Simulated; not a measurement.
# CH3NSSi: reading failed and doubtful runs

3 inputs were typed for CH3NSSi. Each is run as it stands; the log then has to tell whether the result can be used.

Program: an electronic-structure code, Gaussian basis. Level of theory: the settings change from run to run. These are calculated values, not measurements.

### 1 The molecule

An earlier PBE0-D4 in a triple-zeta def2 set relaxation fixed the geometry.

7 atoms, charge 0, spin multiplicity 1.

Atoms are counted from 1 here; the program's logs count them from 0.

Bond lengths: N1–C2 1.155 Å, C2–S3 1.683 Å, S3–Si4 2.172 Å, Si4–H5 1.479 Å, Si4–H6 1.481 Å, Si4–H7 1.479 Å. Angles: N1–C2–S3 179.0°, C2–S3–Si4 96.0°, S3–Si4–H5 109.3°, S3–Si4–H6 102.9°, S3–Si4–H7 109.3°, H5–Si4–H6 111.8°, H5–Si4–H7 111.5°, H6–Si4–H7 111.8°.

As a file:

```mol
CH3NSSi
  3D, bonds by distance, orders not assigned

  7  6  0  0  0  0  0  0  0  0999 V2000
    1.0070   -2.4584    0.7739 N   0  0
    0.8786   -1.3266    0.9677 C   0  0
    0.7072    0.3190    1.2751 S   0  0
   -0.4567    0.7605   -0.5042 Si  0  0
   -1.7171   -0.0125   -0.4668 H   0  0
   -0.7015    2.2165   -0.3872 H   0  0
    0.3437    0.4335   -1.7042 H   0  0
  1  2  8  0
  2  3  8  0
  3  4  8  0
  4  5  8  0
  4  6  8  0
  4  7  8  0
M  END
```

### 2 Attempt 1

Input file in.yaml:

```yaml
crystal:
  periodic: [false, false, false]
  atoms:
    - {symbol: N, position_ang: [1.007047, -2.458382, 0.773949]}
    - {symbol: C, position_ang: [0.878595, -1.326601, 0.967688]}
    - {symbol: S, position_ang: [0.707249, 0.318994, 1.275126]}
    - {symbol: Si, position_ang: [-0.456708, 0.760482, -0.504229]}
    - {symbol: H, position_ang: [-1.717105, -0.012481, -0.466820]}
    - {symbol: H, position_ang: [-0.701529, 2.216491, -0.387193]}
    - {symbol: H, position_ang: [0.343651, 0.433497, -1.704220]}
basis:
  gaussian: {orbitals: "6-311G**"}
hamiltonian: {xc: {name: B2PLYP}}
accuracy: high
output: {forces: true}
```

Command:

```bash
$ dft run in.yaml --threads 2 --pin off --events-out ev --progress --plain --max-ram 4352MiB
```

What it wrote:

```text
Error: <dir> can't be read: No such file or directory (os error 2)
```

Wall time 0.05 s (2 threads of Intel Xeon Platinum 8488C, shared host).

Diagnosis: The run ended at the input check. It says: «<dir> can't be read: No such file or directory (os error 2)» The program finds no basis under the name given. Fix: name a listed orbital basis.

### 3 Attempt 2

Input file in.yaml:

```yaml
crystal:
  periodic: [false, false, false]
  atoms:
    - {symbol: N, position_ang: [2.215503, -5.408441, 1.702687]}
    - {symbol: C, position_ang: [1.932909, -2.918523, 2.128913]}
    - {symbol: S, position_ang: [1.555948, 0.701787, 2.805277]}
    - {symbol: Si, position_ang: [-1.004757, 1.673061, -1.109304]}
    - {symbol: H, position_ang: [-3.777632, -0.027457, -1.027005]}
    - {symbol: H, position_ang: [-1.543363, 4.876280, -0.851825]}
    - {symbol: H, position_ang: [0.756032, 0.953693, -3.749284]}
basis:
  gaussian: {orbitals: 6-31G}
hamiltonian: {xc: {name: BHLYP}}
```

The command is unchanged.

What it wrote, shortened:

```text
Functional definition: BHLYP
  name "BHLYP"
  cite "Becke, J. Chem. Phys. 98, 1372 (1993) doi:10.1063/1.464304"
  cite "Becke, Phys. Rev. A 38, 3098 (1988) doi:10.1103/PhysRevA.38.3098"
  cite "Lee, Yang & Parr, Phys. Rev. B 37, 785 (1988) doi:10.1103/PhysRevB.37.785"
[...]
638 factors; integrals over basis functions are off by at most 2.2e-4 eV
[...]
mean field -21250.71471059 eV, -780.9493613625 hartree, gradient 7.2e-6 eV, S^2 0.000000; 6 other end points of the search recorded, 0 dependent functions left out
reference -21250.71497864 eV, -780.9493712131 hartree; 23, 23 occupied and 27, 27 virtual orbitals, 638 factors
Total energy: -21250.71497864 eV, -780.9493712131 hartree
```

Wall time 3.5 s (2 threads of Intel Xeon Platinum 8488C, shared host).

Diagnosis: It ended without an error, which proves nothing about the input. The geometry is stretched to more than twice its size. The shortest distance is 2.54 Å (N1–C2), against 1.16 Å in the relaxed molecule. Its energy is no property of the relaxed molecule. Fix: use the relaxed coordinates.

### 4 Attempt 3

Input file in.yaml:

```yaml
crystal:
  periodic: [false, false, false]
  atoms:
    - {symbol: N, position_ang: [1.026933, -2.435410, 0.756130]}
    - {symbol: C, position_ang: [0.906988, -1.275586, 0.958815]}
    - {symbol: S, position_ang: [0.687095, 0.278127, 1.288127]}
    - {symbol: Si, position_ang: [-0.458387, 0.763283, -0.469272]}
    - {symbol: H, position_ang: [-1.653917, -0.023335, -0.476043]}
    - {symbol: H, position_ang: [-0.710193, 2.255813, -0.414264]}
    - {symbol: H, position_ang: [0.373064, 0.400587, -1.732673]}
basis:
  gaussian: {orbitals: def2-mTZVP}
total_charge: 4
hamiltonian: {xc: {name: BLYP}, dispersion: d3bjatm}
scf: {lower_state_search: full}
output: {forces: true}
```

The command is unchanged.

What it wrote, shortened:

```text
Functional definition: BLYP
  name "BLYP"
  cite "Becke, Phys. Rev. A 38, 3098 (1988) doi:10.1103/PhysRevA.38.3098"
  cite "Lee, Yang & Parr, Phys. Rev. B 37, 785 (1988) doi:10.1103/PhysRevB.37.785"
[...]
894 factors; their error is unknown
[...]
mean field -21207.54464295 eV, -779.3628906382 hartree, gradient 2.4e-5 eV, S^2 0.000000; 8 other end points of the search recorded, 0 dependent functions left out
[...]
reference -21207.54494638 eV, -779.3629017894 hartree; 21, 21 occupied and 70, 70 virtual orbitals, 894 factors
Total energy: -21207.93619949 eV, -779.3772800757 hartree
Atom 0 at     1.026933    -2.435410     0.756130 Å, force     1.145640    -8.537934    -1.157211 eV/Å
Atom 1 at     0.906988    -1.275586     0.958815 Å, force    -0.436376     5.636676     0.773094 eV/Å
Atom 2 at     0.687095     0.278127     1.288127 Å, force     1.806531     1.532772     4.976501 eV/Å
Atom 3 at    -0.458387     0.763283    -0.469272 Å, force    -1.291751     0.432273    -2.565697 eV/Å
Atom 4 at    -1.653917    -0.023335    -0.476043 Å, force    -2.324355    -2.379414     0.017311 eV/Å
Atom 5 at    -0.710193     2.255813    -0.414264 Å, force     0.458027     3.456298     0.121944 eV/Å
Atom 6 at     0.373064     0.400587    -1.732673 Å, force     0.642284    -0.140670    -2.165941 eV/Å
Dipole moment:    -0.579216     0.753388    -0.886042 e Å
```

It took 4.8 s on 2 threads of Intel Xeon Platinum 8488C, shared host.

What is wrong: The run converged, but a converged run isn't a right one. The charge is far from anything that the molecule holds. Its coordinates are also moved off the relaxed structure. It asks for charge +4; the species has 0. Its energy belongs to another ion. Fix: type the charge that the molecule really has.

### 5 How the tries ended

```
attempt            level      ended                                                    cause    time
      1  B2PLYP/6-311G**    refused          the program finds no basis under the name given  0.05 s
      2      BHLYP/6-31G  converged    the geometry is stretched to more than twice its size   3.5 s
      3  BLYP/def2-mTZVP  converged  the charge is far from anything that the molecule holds   4.8 s
```

1 refused, 2 converged. A refusal costs next to no computing time. The dangerous case is the input that converges on a wrong geometry, charge, spin, basis or grid: often only a look at the input shows it.
